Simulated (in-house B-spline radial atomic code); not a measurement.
# Ac²⁸⁺: excited configurations

How much energy does it take to promote electrons of Ac²⁸⁺ to other shells? Each configuration is solved by itself and compared with the reference.

The numbers are computed with in-house B-spline radial atomic code version 1 (Dirac-Hartree-Fock, average of configuration, Fermi nucleus, basis-set limit), except any that are marked as measured or tabulated.

### 1 Starting point

| Quantity | Value |
| --- | --- |
| element | actinium (Z = 89) |
| charge | +28 |
| electrons | 61 |
| configuration | [Kr] 4d10 4f14 5s1 |
| Hamiltonian | Dirac-Coulomb |
| nucleus | Fermi, rms radius 5.670 fm |

Outer shells as boxes (Hund's rule):

[Kr] 4d10 4f14 5s1
```
[Kr] core
4d [↑↓][↑↓][↑↓][↑↓][↑↓]
4f [↑↓][↑↓][↑↓][↑↓][↑↓][↑↓][↑↓]
5s [↑ ]
```

The boxes draw the filling by Hund's rule, which heavy ions in jj coupling don't follow; these runs average over all states of the configuration.

Settings, as recorded:

```ini
Z = 89
electrons = 61.0
configuration = [Kr] 4d10 4f14 5s1
hamiltonian = dirac
method = hf
spin_polarised = False
nucleus = fermi
rms_radius = 5.669742287528599
mass_number = 227
atomic_mass = 227.027750594
speed_of_light = 137.035999084
```

This reference run was done before. Its total energy is -25421.294830 hartree, and its levels are (the highest eight at most):

| orbital | occupation | energy (eV) | <r> (bohr) |
| --- | --- | --- | --- |
| 4s1/2 | 2 | -2026.25 | 0.3354 |
| 4p1/2 | 2 | -1870.99 | 0.3342 |
| 4p3/2 | 4 | -1671.97 | 0.3665 |
| 4d3/2 | 4 | -1423.00 | 0.3630 |
| 4d5/2 | 6 | -1385.30 | 0.3730 |
| 4f5/2 | 6 | -1059.10 | 0.3594 |
| 4f7/2 | 8 | -1049.52 | 0.3642 |
| 5s1/2 | 1 | -927.36 | 0.6539 |

### 2 Configuration [Kr] 4d9 4f14 5s1 6g1

Settings: those of step 1 with these lines changed.

```diff
@@ -2,3 +2,3 @@
 electrons = 61.0
-configuration = [Kr] 4d10 4f14 5s1
+configuration = [Kr] 4d9 4f14 5s1 6g1
 hamiltonian = dirac
```

Results of the run (chosen fields of its result record, rounded):

```text
status: converged
scf [iteration, energy, orbital gradient]:
  - [1, -25188.6730143, 6.69]
  - [2, -25347.7465602, 2.76]
  - [3, -25378.7527409, 0.814]
  - [4, -25381.9001312, 0.252]
  - [5, -25382.1466309, 0.103]
  - [6, -25382.2034207, 0.00491]
  - [7, -25382.2035043, 0.000193]
  - [8, -25382.2035044, 6.42e-06]
  - [9, -25382.2035044, 4.06e-07]
energy [hartree]: {"total": -25382.2035044, "kinetic": 30569.2782829, "nuclear": -63216.7695369, "coulomb": 7671.48409349, "exact_exchange": -406.196343951}
breit [hartree]: {"gaunt": 36.84941, "retardation": -3.877088, "frequency_dependence": -0.8453031}
qed [hartree]: {"self_energy": 29.36108, "uehling": -6.972559, "wichmann_kroll": 0.3568838}
recoil [hartree]: 0.03572255
total_with_corrections [hartree]: -25327.2953585
orbitals [hartree, bohr; first row names the columns]:
  - ["name", "occ", "eps", "<r>"]
  - ["1s1/2", 2.0, -3981.9986, 0.014332]
  - ["2s1/2", 2.0, -765.54249, 0.059402]
  - ["2p1/2", 2.0, -737.55847, 0.04837]
  - ["2p3/2", 4.0, -617.8509, 0.05814]
  - ["3s1/2", 2.0, -215.45321, 0.15417]
  - ["3p1/2", 2.0, -202.81394, 0.14524]
  - ["3p3/2", 4.0, -175.07632, 0.16271]
  - ["3d3/2", 4.0, -155.05019, 0.14091]
  - ["3d5/2", 6.0, -149.35954, 0.14615]
  - ["4s1/2", 2.0, -75.700681, 0.33438]
  - ["4p1/2", 2.0, -69.968276, 0.33306]
  - ["4p3/2", 4.0, -62.594777, 0.36507]
  - ["4d3/2", 3.6, -53.534085, 0.36076]
  - ["4d5/2", 5.4, -52.1336, 0.37053]
  - ["4f5/2", 6.0, -40.141696, 0.35585]
  - ["4f7/2", 8.0, -39.783213, 0.36048]
  - ["5s1/2", 1.0, -34.812555, 0.6478]
  - ["6g7/2", 0.44444, -12.228813, 1.4081]
  - ["6g9/2", 0.55556, -12.223655, 1.4095]
sum_r [bohr^k]: {"-1": 710.4113, "1": 16.33736, "2": 7.81044}
energy_minus_base [hartree]: 39.0913254
energy_minus_base_with_corrections [hartree]: 39.0481459
```

Wall time 0.78 s (1 thread, shared host).

energy_minus_base is the energy less that of the reference run.

### 3 Configuration [Kr] 4d10 4f13 5s1 7f1

Settings: those of step 2 with these lines changed.

```diff
@@ -2,3 +2,3 @@
 electrons = 61.0
-configuration = [Kr] 4d9 4f14 5s1 6g1
+configuration = [Kr] 4d10 4f13 5s1 7f1
 hamiltonian = dirac
```

Results of the run:

```text
status: converged
scf [iteration, energy, orbital gradient]:
  - [1, -25204.5339834, 6.65]
  - [2, -25359.5381226, 2.68]
  - [3, -25389.4490636, 0.794]
  - [4, -25392.5225775, 0.245]
  - [5, -25392.7611878, 0.101]
  - [6, -25392.817854, 0.00378]
  - [7, -25392.817904, 0.000149]
  - [8, -25392.8179042, 4.67e-06]
  - [9, -25392.8179042, 2.84e-07]
energy [hartree]: {"total": -25392.8179041, "kinetic": 30581.419108, "nuclear": -63228.5322598, "coulomb": 7661.33396989, "exact_exchange": -407.038722264}
breit [hartree]: {"gaunt": 36.89635, "retardation": -3.88451, "frequency_dependence": -0.8454656}
qed [hartree]: {"self_energy": 29.36124, "uehling": -6.972222, "wichmann_kroll": 0.3568668}
recoil [hartree]: 0.03572603
total_with_corrections [hartree]: -25337.869924
orbitals [hartree, bohr; first row names the columns]:
  - ["name", "occ", "eps", "<r>"]
  - ["1s1/2", 2.0, -3981.8596, 0.014332]
  - ["2s1/2", 2.0, -765.49715, 0.059409]
  - ["2p1/2", 2.0, -737.48586, 0.048377]
  - ["2p3/2", 4.0, -617.80694, 0.05815]
  - ["3s1/2", 2.0, -215.65564, 0.15421]
  - ["3p1/2", 2.0, -202.99764, 0.14529]
  - ["3p3/2", 4.0, -175.28192, 0.16277]
  - ["3d3/2", 4.0, -155.22363, 0.14081]
  - ["3d5/2", 6.0, -149.54223, 0.14604]
  - ["4s1/2", 2.0, -75.990111, 0.33432]
  - ["4p1/2", 2.0, -70.276662, 0.333]
  - ["4p3/2", 4.0, -62.894905, 0.36492]
  - ["4d3/2", 4.0, -53.730659, 0.36083]
  - ["4d5/2", 6.0, -52.326824, 0.37062]
  - ["4f5/2", 5.5714, -40.431278, 0.35544]
  - ["4f7/2", 7.4286, -40.071757, 0.36007]
  - ["5s1/2", 1.0, -35.013092, 0.6472]
  - ["7f5/2", 0.42857, -10.099327, 1.9527]
  - ["7f7/2", 0.57143, -10.06882, 1.9592]
sum_r [bohr^k]: {"-1": 710.5434, "1": 16.88645, "2": 9.868496}
energy_minus_base [hartree]: 28.4769257
energy_minus_base_with_corrections [hartree]: 28.4735804
```

Wall time 0.68 s (1 thread, shared host).

### 4 Run with [Kr] 4d10 4f13 5s1 7s1

Settings: those of step 3 with these lines changed.

```diff
@@ -2,3 +2,3 @@
 electrons = 61.0
-configuration = [Kr] 4d10 4f13 5s1 7f1
+configuration = [Kr] 4d10 4f13 5s1 7s1
 hamiltonian = dirac
```

Results of the run:

```text
status: converged
scf [iteration, energy, orbital gradient]:
  - [1, -25207.9216016, 6.75]
  - [2, -25364.3544765, 2.61]
  - [3, -25393.1481437, 0.777]
  - [4, -25396.1226787, 0.238]
  - [5, -25396.3619342, 0.0992]
  - [6, -25396.4172991, 0.0177]
  - [7, -25396.4175414, 0.00744]
  - [8, -25396.4175389, 0.00916]
  - [9, -25396.4175445, 0.00156]
  - [10, -25396.4175445, 0.000111]
  - [11, -25396.4175445, 4.17e-06]
  - [12, -25396.4175445, 8.29e-07]
energy [hartree]: {"total": -25396.4175445, "kinetic": 30587.0288654, "nuclear": -63243.8211787, "coulomb": 7667.45074768, "exact_exchange": -407.075978826}
breit [hartree]: {"gaunt": 36.90388, "retardation": -3.885297, "frequency_dependence": -0.8453348}
qed [hartree]: {"self_energy": 29.36979, "uehling": -6.974234, "wichmann_kroll": 0.3569645}
recoil [hartree]: 0.0357411
total_with_corrections [hartree]: -25341.4560377
orbitals [hartree, bohr; first row names the columns]:
  - ["name", "occ", "eps", "<r>"]
  - ["1s1/2", 2.0, -3981.7228, 0.014332]
  - ["2s1/2", 2.0, -765.38713, 0.05941]
  - ["2p1/2", 2.0, -737.36806, 0.048377]
  - ["2p3/2", 4.0, -617.69327, 0.058151]
  - ["3s1/2", 2.0, -215.56281, 0.15421]
  - ["3p1/2", 2.0, -202.89984, 0.14529]
  - ["3p3/2", 4.0, -175.18476, 0.16277]
  - ["3d3/2", 4.0, -155.12404, 0.14082]
  - ["3d5/2", 6.0, -149.44309, 0.14604]
  - ["4s1/2", 2.0, -75.898008, 0.33431]
  - ["4p1/2", 2.0, -70.179468, 0.33299]
  - ["4p3/2", 4.0, -62.797373, 0.36492]
  - ["4d3/2", 4.0, -53.63175, 0.36083]
  - ["4d5/2", 6.0, -52.227926, 0.37062]
  - ["4f5/2", 5.5714, -40.331886, 0.35545]
  - ["4f7/2", 7.4286, -39.972325, 0.36008]
  - ["5s1/2", 1.0, -34.525531, 0.64585]
  - ["7s1/2", 1.0, -14.086778, 1.6029]
sum_r [bohr^k]: {"-1": 710.7153, "1": 16.53168, "2": 8.397284}
energy_minus_base [hartree]: 24.8772853
energy_minus_base_with_corrections [hartree]: 24.8874667
```

Wall time 0.76 s (1 thread, shared host).

### 5 Configuration [Kr] 4d10 4f13 5s1 9f1

Settings: those of step 4 with these lines changed.

```diff
@@ -2,3 +2,3 @@
 electrons = 61.0
-configuration = [Kr] 4d10 4f13 5s1 7s1
+configuration = [Kr] 4d10 4f13 5s1 9f1
 hamiltonian = dirac
```

Results of the run:

```text
status: converged
scf [iteration, energy, orbital gradient]:
  - [1, -25199.7765068, 6.65]
  - [2, -25355.9675331, 2.68]
  - [3, -25385.2774578, 0.797]
  - [4, -25388.3086916, 0.249]
  - [5, -25388.5514269, 0.101]
  - [6, -25388.606356, 0.00379]
  - [7, -25388.6064038, 0.00016]
  - [8, -25388.6064039, 5.49e-06]
  - [9, -25388.6064039, 3.14e-07]
energy [hartree]: {"total": -25388.6064039, "kinetic": 30577.2525917, "nuclear": -63204.0541391, "coulomb": 7645.18591078, "exact_exchange": -406.990767271}
breit [hartree]: {"gaunt": 36.89576, "retardation": -3.884339, "frequency_dependence": -0.8454866}
qed [hartree]: {"self_energy": 29.36143, "uehling": -6.972256, "wichmann_kroll": 0.3568685}
recoil [hartree]: 0.03572117
total_with_corrections [hartree]: -25333.6587105
orbitals [hartree, bohr; first row names the columns]:
  - ["name", "occ", "eps", "<r>"]
  - ["1s1/2", 2.0, -3982.1354, 0.014332]
  - ["2s1/2", 2.0, -765.77506, 0.059409]
  - ["2p1/2", 2.0, -737.76331, 0.048377]
  - ["2p3/2", 4.0, -618.08479, 0.05815]
  - ["3s1/2", 2.0, -215.93225, 0.15421]
  - ["3p1/2", 2.0, -203.27443, 0.14529]
  - ["3p3/2", 4.0, -175.55771, 0.16276]
  - ["3d3/2", 4.0, -155.50027, 0.14081]
  - ["3d5/2", 6.0, -149.81868, 0.14603]
  - ["4s1/2", 2.0, -76.253937, 0.33429]
  - ["4p1/2", 2.0, -70.540462, 0.33295]
  - ["4p3/2", 4.0, -63.156241, 0.36486]
  - ["4d3/2", 4.0, -53.992172, 0.36075]
  - ["4d5/2", 6.0, -52.587638, 0.37053]
  - ["4f5/2", 5.5714, -40.693073, 0.35531]
  - ["4f7/2", 7.4286, -40.333224, 0.35993]
  - ["5s1/2", 1.0, -35.252186, 0.64687]
  - ["9f5/2", 0.42857, -5.8776312, 3.4982]
  - ["9f7/2", 0.57143, -5.8641484, 3.5067]
sum_r [bohr^k]: {"-1": 710.2684, "1": 18.42973, "2": 19.33004}
energy_minus_base [hartree]: 32.6884259
energy_minus_base_with_corrections [hartree]: 32.6847939
```

Run time: 0.84 s. Hardware: 1 thread, shared host.

### 6 Configuration [Kr] 4d9 4f14 5s1 7g1

Settings: those of step 5 with these lines changed.

```diff
@@ -2,3 +2,3 @@
 electrons = 61.0
-configuration = [Kr] 4d10 4f13 5s1 9f1
+configuration = [Kr] 4d9 4f14 5s1 7g1
 hamiltonian = dirac
```

Results of the run:

```text
status: converged
scf [iteration, energy, orbital gradient]:
  - [1, -25185.2361626, 6.69]
  - [2, -25344.7016732, 2.75]
  - [3, -25375.4993857, 0.815]
  - [4, -25378.6356574, 0.253]
  - [5, -25378.8831184, 0.103]
  - [6, -25378.939653, 0.00488]
  - [7, -25378.9397342, 0.000193]
  - [8, -25378.9397344, 6.37e-06]
  - [9, -25378.9397344, 4.01e-07]
energy [hartree]: {"total": -25378.9397344, "kinetic": 30566.0397326, "nuclear": -63196.4226643, "coulomb": 7657.58262091, "exact_exchange": -406.139423549}
breit [hartree]: {"gaunt": 36.84939, "retardation": -3.877023, "frequency_dependence": -0.8453072}
qed [hartree]: {"self_energy": 29.36117, "uehling": -6.972577, "wichmann_kroll": 0.3568847}
recoil [hartree]: 0.03572091
total_with_corrections [hartree]: -25324.0314774
orbitals [hartree, bohr; first row names the columns]:
  - ["name", "occ", "eps", "<r>"]
  - ["1s1/2", 2.0, -3982.2275, 0.014332]
  - ["2s1/2", 2.0, -765.7721, 0.059402]
  - ["2p1/2", 2.0, -737.7879, 0.04837]
  - ["2p3/2", 4.0, -618.08049, 0.05814]
  - ["3s1/2", 2.0, -215.68487, 0.15417]
  - ["3p1/2", 2.0, -203.04537, 0.14524]
  - ["3p3/2", 4.0, -175.30821, 0.16271]
  - ["3d3/2", 4.0, -155.28155, 0.14092]
  - ["3d5/2", 6.0, -149.59105, 0.14615]
  - ["4s1/2", 2.0, -75.934281, 0.33436]
  - ["4p1/2", 2.0, -70.20158, 0.33304]
  - ["4p3/2", 4.0, -62.827098, 0.36503]
  - ["4d3/2", 3.6, -53.765793, 0.3607]
  - ["4d5/2", 5.4, -52.364947, 0.37047]
  - ["4f5/2", 6.0, -40.372245, 0.35574]
  - ["4f7/2", 8.0, -40.013629, 0.36037]
  - ["5s1/2", 1.0, -35.021872, 0.64735]
  - ["7g7/2", 0.44444, -8.9639974, 2.0607]
  - ["7g9/2", 0.55556, -8.9597311, 2.0624]
sum_r [bohr^k]: {"-1": 710.1827, "1": 16.98733, "2": 10.39092}
energy_minus_base [hartree]: 42.3550954
energy_minus_base_with_corrections [hartree]: 42.3120271
```

Wall time 0.78 s (1 thread, shared host).

### 7 The excitation energies

| net move | configuration | energy above the reference (eV) | with Breit, QED, recoil (eV) | largest <r> (bohr) |
| --- | --- | --- | --- | --- |
| 4f → 7s | [Kr] 4d10 4f13 5s1 7s1 | 676.95 | 677.22 | 1.60 |
| 4f → 7f | [Kr] 4d10 4f13 5s1 7f1 | 774.90 | 774.81 | 1.96 |
| 4f → 9f | [Kr] 4d10 4f13 5s1 9f1 | 889.50 | 889.40 | 3.51 |
| 4d → 6g | [Kr] 4d9 4f14 5s1 6g1 | 1063.73 | 1062.55 | 1.41 |
| 4d → 7g | [Kr] 4d9 4f14 5s1 7g1 | 1152.54 | 1151.37 | 2.06 |

Quantum defects of the promoted electron, δ = n − ζ/√(−2ε) with ζ = 29 and ε its orbital energy in hartree:

| promotion | δ |
| --- | --- |
| 4f → 7s | 1.536 |
| 4f → 7f | 0.542 |
| 4f → 9f | 0.536 |
| 4d → 6g | 0.135 |
| 4d → 7g | 0.150 |

**Reading.** The energies run from 676.95 eV (4f → 7s) to 1152.54 eV (4d → 7g). 2 of them lie more than 2 % above the ionisation threshold that Koopmans' theorem gives (927.36 eV), where such states can decay by emitting an electron. Two partly filled shells share a symmetry and can mix in the average, which may lower the energy, for: 4f → 7s; 4f → 7f; 4f → 9f. These are averages over configurations, without correlation, not spectroscopic levels.
